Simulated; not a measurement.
# The cluster In₃N₄−: structure and electronic state

Aim: characterise the cluster In₃N₄− as a singlet: its structure, frontier levels and distribution of charge.

Computed with an electronic-structure code, Gaussian basis. Level: RKS PBE0-D4/def2-TZVPD.

Plan: relaxation at B3LYP-D4/def2-SVPD; a single point at PBE0-D4/def2-TZVPD.

4 further runs of the same task are left out: 4 set aside as unsound or not needed.

## 1. The system as given

7 atoms, charge -1, spin multiplicity 1.

Atoms are counted from 1 here; the program's logs count them from 0.

Bond lengths: In1–N6 2.239 Å, In1–N7 2.239 Å, In2–N5 2.239 Å, In2–N7 2.238 Å, In3–N5 2.239 Å, In3–N6 2.238 Å, N4–N5 1.300 Å, N4–N6 1.300 Å, N4–N7 1.300 Å. Angles: N6–In1–N7 60.4°, N5–In2–N7 60.4°, N5–In3–N6 60.4°, N5–N4–N6 120.0°, N5–N4–N7 120.0°, N6–N4–N7 120.0°, In2–N5–In3 179.4°, In2–N5–N4 89.8°, In3–N5–N4 89.8°, In1–N6–In3 179.6°, In1–N6–N4 89.8°, In3–N6–N4 89.8°, In1–N7–In2 179.2°, In1–N7–N4 89.8°, In2–N7–N4 89.8°.

In takes a core potential in the def2 sets. No spin-orbit coupling is included. The ion is computed in the gas phase, without counter-ions or solvent.

The start is a GFN2-xTB geometry.

## 2. Optimising with B3LYP-D4/def2-SVPD

in.yaml

```yaml
crystal:
  periodic: [false, false, false]
  atoms:
    - {symbol: In, position_ang: [-0.307220, -1.759630, 1.868410]}
    - {symbol: In, position_ang: [-1.530870, -0.046130, -2.082560]}
    - {symbol: In, position_ang: [1.828530, 1.813970, 0.221980]}
    - {symbol: N, position_ang: [0.002440, -0.002080, -0.002060]}
    - {symbol: N, position_ang: [0.154070, 0.885620, -0.939610]}
    - {symbol: N, position_ang: [0.767650, 0.024810, 1.048430]}
    - {symbol: N, position_ang: [-0.914590, -0.916560, -0.114590]}
basis:
  gaussian: {orbitals: def2-SVPD}
total_charge: -1
hamiltonian: {xc: {name: B3LYP}, dispersion: d4}
scf: {lower_state_search: "off"}
output: {orbitals: {seedname: orbitals}}
relax: {f_tol: 0.02, max_steps: 100}
```

Run with:

```
$ dft run in.yaml --threads 4 --pin off --events-out ev --progress --plain --max-ram 8704MiB
```

What it wrote:

```text
Functional definition: B3LYP
  name "B3LYP"
  cite "Stephens, Devlin, Chabalowski & Frisch, J. Phys. Chem. 98, 11623 (1994) doi:10.1021/j100096a001"
  cite "Becke, Phys. Rev. A 38, 3098 (1988) doi:10.1103/PhysRevA.38.3098"
  cite "Lee, Yang & Parr, Phys. Rev. B 37, 785 (1988) doi:10.1103/PhysRevB.37.785"
  cite "Vosko, Wilk & Nusair, Can. J. Phys. 58, 1200 (1980) doi:10.1139/p80-159"
  parameter a0 = 0.2
  parameter ax = 0.72
  parameter ac = 0.81
  exchange = (1 - a0 - ax)*slater_x + ax*b88_x + a0*exact_x
  correlation = (1 - ac)*vwn_rpa_c + ac*lyp_c
these checks for a lower state are left out or cut short: stability, starts, cluster_reference, orbital_swaps, neighbouring_geometries, increment
2268 factors; integrals over basis functions are off by at most 2.1e-4 eV
mean field evaluation 1: about -21476.5311 eV, gradient 6.0e1 eV
mean field evaluation 2: about -21457.2371 eV, gradient 1.1e2 eV
mean field evaluation 4: about -21482.9723 eV, gradient 7.8e0 eV
mean field evaluation 8: about -21483.2085 eV, gradient 8.4e-2 eV
mean field evaluation 16: about -21483.2085 eV, gradient 2.2e-5 eV
mean field -21483.20854376 eV, -789.4933521414 hartree, gradient 2.3e-6 eV, S^2 0.000000; 0 other end points of the search recorded, 0 dependent functions left out
the calculation of the forces begins
reference -21483.20877250 eV, -789.4933605474 hartree; 46, 46 occupied and 130, 130 virtual orbitals, 2268 factors
relax step   1: F+E_penalty+E_count = -21483.90256703 eV  Δ(F+E_penalty+E_count) = +0.000e0 eV  max|allowed force component| = 1.198e0 eV/Å  Δτ_max = 0.0000 Å  (17 SCF iters, accepted)
these checks for a lower state are left out or cut short: stability, starts, cluster_reference, orbital_swaps, neighbouring_geometries, increment
2268 factors; integrals over basis functions are off by at most 1.9e-4 eV
mean field -21483.39602309 eV, -789.5002418797 hartree, gradient 2.4e-6 eV, S^2 0.000000; 0 other end points of the search recorded, 0 dependent functions left out
the calculation of the forces begins
reference -21483.39625666 eV, -789.5002504634 hartree; 46, 46 occupied and 130, 130 virtual orbitals, 2268 factors
relax step   2: F+E_penalty+E_count = -21484.07752907 eV  Δ(F+E_penalty+E_count) = -1.750e-1 eV  max|allowed force component| = 4.851e-1 eV/Å  Δτ_max = 0.0884 Å  (23 SCF iters, accepted)
these checks for a lower state are left out or cut short: stability, starts, cluster_reference, orbital_swaps, neighbouring_geometries, increment
2268 factors; integrals over basis functions are off by at most 1.9e-4 eV
mean field evaluation 32: about -21483.4040 eV, gradient 7.3e-4 eV
mean field -21483.40398504 eV, -789.5005344758 hartree, gradient 3.4e-6 eV, S^2 0.000000; 0 other end points of the search recorded, 0 dependent functions left out
the calculation of the forces begins
reference -21483.40421800 eV, -789.5005430371 hartree; 46, 46 occupied and 130, 130 virtual orbitals, 2268 factors
relax step   3: F+E_penalty+E_count = -21484.08674166 eV  Δ(F+E_penalty+E_count) = -9.213e-3 eV  max|allowed force component| = 2.213e-1 eV/Å  Δτ_max = 0.0136 Å  (22 SCF iters, accepted)
these checks for a lower state are left out or cut short: stability, starts, cluster_reference, orbital_swaps, neighbouring_geometries, increment
2268 factors; integrals over basis functions are off by at most 1.9e-4 eV
mean field -21483.40656178 eV, -789.5006291696 hartree, gradient 3.1e-6 eV, S^2 0.000000; 0 other end points of the search recorded, 0 dependent functions left out
the calculation of the forces begins
reference -21483.40679476 eV, -789.5006377314 hartree; 46, 46 occupied and 130, 130 virtual orbitals, 2268 factors
relax step   4: F+E_penalty+E_count = -21484.08925577 eV  Δ(F+E_penalty+E_count) = -2.514e-3 eV  max|allowed force component| = 8.802e-3 eV/Å  Δτ_max = 0.0096 Å  (23 SCF iters, accepted)
Total energy: -21484.08948875 eV, -789.5257262725 hartree
Atom 0 at    -0.310665    -1.818808     1.921143 Å, force    -0.000836     0.000843     0.000318 eV/Å
Atom 1 at    -1.570693    -0.053098    -2.150900 Å, force    -0.000153     0.000898     0.001231 eV/Å
Atom 2 at     1.887783     1.865839     0.225348 Å, force    -0.001119     0.000641     0.000142 eV/Å
Atom 3 at    -0.001456     0.001412     0.000976 Å, force    -0.008802     0.006831     0.006302 eV/Å
Atom 4 at     0.154266     0.907141    -0.957206 Å, force     0.004341    -0.001482    -0.003730 eV/Å
Atom 5 at     0.782275     0.026959     1.072469 Å, force     0.003869    -0.003259    -0.002037 eV/Å
Atom 6 at    -0.941501    -0.929445    -0.111829 Å, force     0.002701    -0.004472    -0.002227 eV/Å
Dipole moment:     0.000776    -0.000750    -0.000662 e Å
Checks for a lower state left out: stability, starts, cluster_reference, orbital_swaps, neighbouring_geometries, increment
```

Run time: 19 s. Hardware: 4 threads of Arm Neoverse V2, shared host; peak memory 0.69 GiB.

Step by step:

| step | energy from step 1 (eV) | largest force component (eV/Å) |
| --- | --- | --- |
| 1 | 0.0000 | 1.1984 |
| 2 | -0.1750 | 0.4851 |
| 3 | -0.1842 | 0.2213 |
| 4 | -0.1867 | 0.0088 |

Close pairs (by a distance rule), those that changed most:

| bond | before (Å) | after (Å) | change (Å) |
| --- | --- | --- | --- |
| In2–N4 | 2.585 | 2.664 | +0.079 |
| In3–N4 | 2.585 | 2.664 | +0.079 |
| In1–N4 | 2.585 | 2.664 | +0.079 |
| In3–N6 | 2.238 | 2.307 | +0.069 |
| In2–N7 | 2.238 | 2.307 | +0.068 |
| In1–N7 | 2.239 | 2.307 | +0.068 |
| In1–N6 | 2.239 | 2.307 | +0.068 |
| In2–N5 | 2.239 | 2.307 | +0.068 |

Bonds by kind at the end (by distance):

| bond | count | shortest (Å) | longest (Å) |
| --- | --- | --- | --- |
| In–N | 6 | 2.307 | 2.307 |
| N–N | 3 | 1.328 | 1.328 |

## 3. Single point, PBE0-D4/def2-TZVPD

start.molden holds the orbitals of an earlier run on this state, given as this run's starting guess.

in.yaml

```yaml
crystal:
  periodic: [false, false, false]
  atoms:
    - {symbol: In, position_ang: [-0.310665, -1.818808, 1.921143]}
    - {symbol: In, position_ang: [-1.570693, -0.053098, -2.150900]}
    - {symbol: In, position_ang: [1.887783, 1.865839, 0.225348]}
    - {symbol: N, position_ang: [-0.001456, 0.001412, 0.000976]}
    - {symbol: N, position_ang: [0.154266, 0.907141, -0.957206]}
    - {symbol: N, position_ang: [0.782275, 0.026959, 1.072469]}
    - {symbol: N, position_ang: [-0.941501, -0.929445, -0.111829]}
basis:
  gaussian: {orbitals: def2-TZVPD, initial_orbitals: start.molden}
total_charge: -1
hamiltonian: {xc: pbe0, dispersion: d4}
scf: {omitted_lower_state_checks: [starts]}
output: {orbitals: {seedname: orbitals}}
```

Same command.

What it wrote:

```text
Functional definition: PBE0
  name "PBE0"
  cite "Adamo & Barone, J. Chem. Phys. 110, 6158 (1999) doi:10.1063/1.478522"
  cite "Perdew, Burke & Ernzerhof, Phys. Rev. Lett. 77, 3865 (1996) doi:10.1103/PhysRevLett.77.3865"
  parent pbe
  parameter a = 0.25
  parameter kappa = 0.804
  parameter beta = 0.06672455060314922
  exchange = (1 - a)*pbe_x(kappa = kappa, mu = beta*pi^2/3) + a*exact_x
  correlation = pbe_c(beta = beta)
these checks for a lower state are left out or cut short: starts
2255 factors; their error is unknown
mean field evaluation 1: about -21341.9377 eV, gradient 2.7e2 eV
mean field evaluation 2: about -21396.4341 eV, gradient 8.2e1 eV
mean field evaluation 4: about -21467.4080 eV, gradient 2.9e1 eV
mean field evaluation 8: about -21478.0716 eV, gradient 1.7e-2 eV
mean field -21478.22686055 eV, -789.3102786601 hartree, gradient 1.6e-5 eV, S^2 0.000000; 0 other end points of the search recorded, 0 dependent functions left out
reference -21478.22689705 eV, -789.3102800014 hartree; 46, 46 occupied and 270, 270 virtual orbitals, 2255 factors
Total energy: -21478.58002044 eV, -789.3232570469 hartree
Checks for a lower state left out: starts
```

Run time: 12 s. Hardware: 4 threads of Arm Neoverse V2, shared host; peak memory 1.6 GiB.

From the report: HOMO -1.62 eV, LUMO 1.75 eV.

Mulliken charges, from this run's orbitals:

| atom | value (e) |
| --- | --- |
| In1 | 0.05 |
| In2 | 0.05 |
| In3 | 0.05 |
| N4 | 1.70 |
| N5 | -0.95 |
| N6 | -0.95 |
| N7 | -0.95 |

Largest Mayer bond orders: N4–N5 0.56; N4–N6 0.56; N4–N7 0.56; In1–N6 0.52; In1–N7 0.52; In2–N5 0.52; In2–N7 0.52; In3–N5 0.52; In3–N6 0.52.

## 4. What came out

| quantity | value |
| --- | --- |
| point group | D3h |
| commonest bond | In–N, 6 of mean length 2.307 Å |
| HOMO, LUMO at PBE0-D4/def2-TZVPD | -1.62, 1.75 eV |

The molecule keeps its bonding pattern by the stored test; the atoms moved 0.06 Å (rms). No usable vibrations, so a minimum isn't proven. Whether this spin is the lowest isn't tested here.
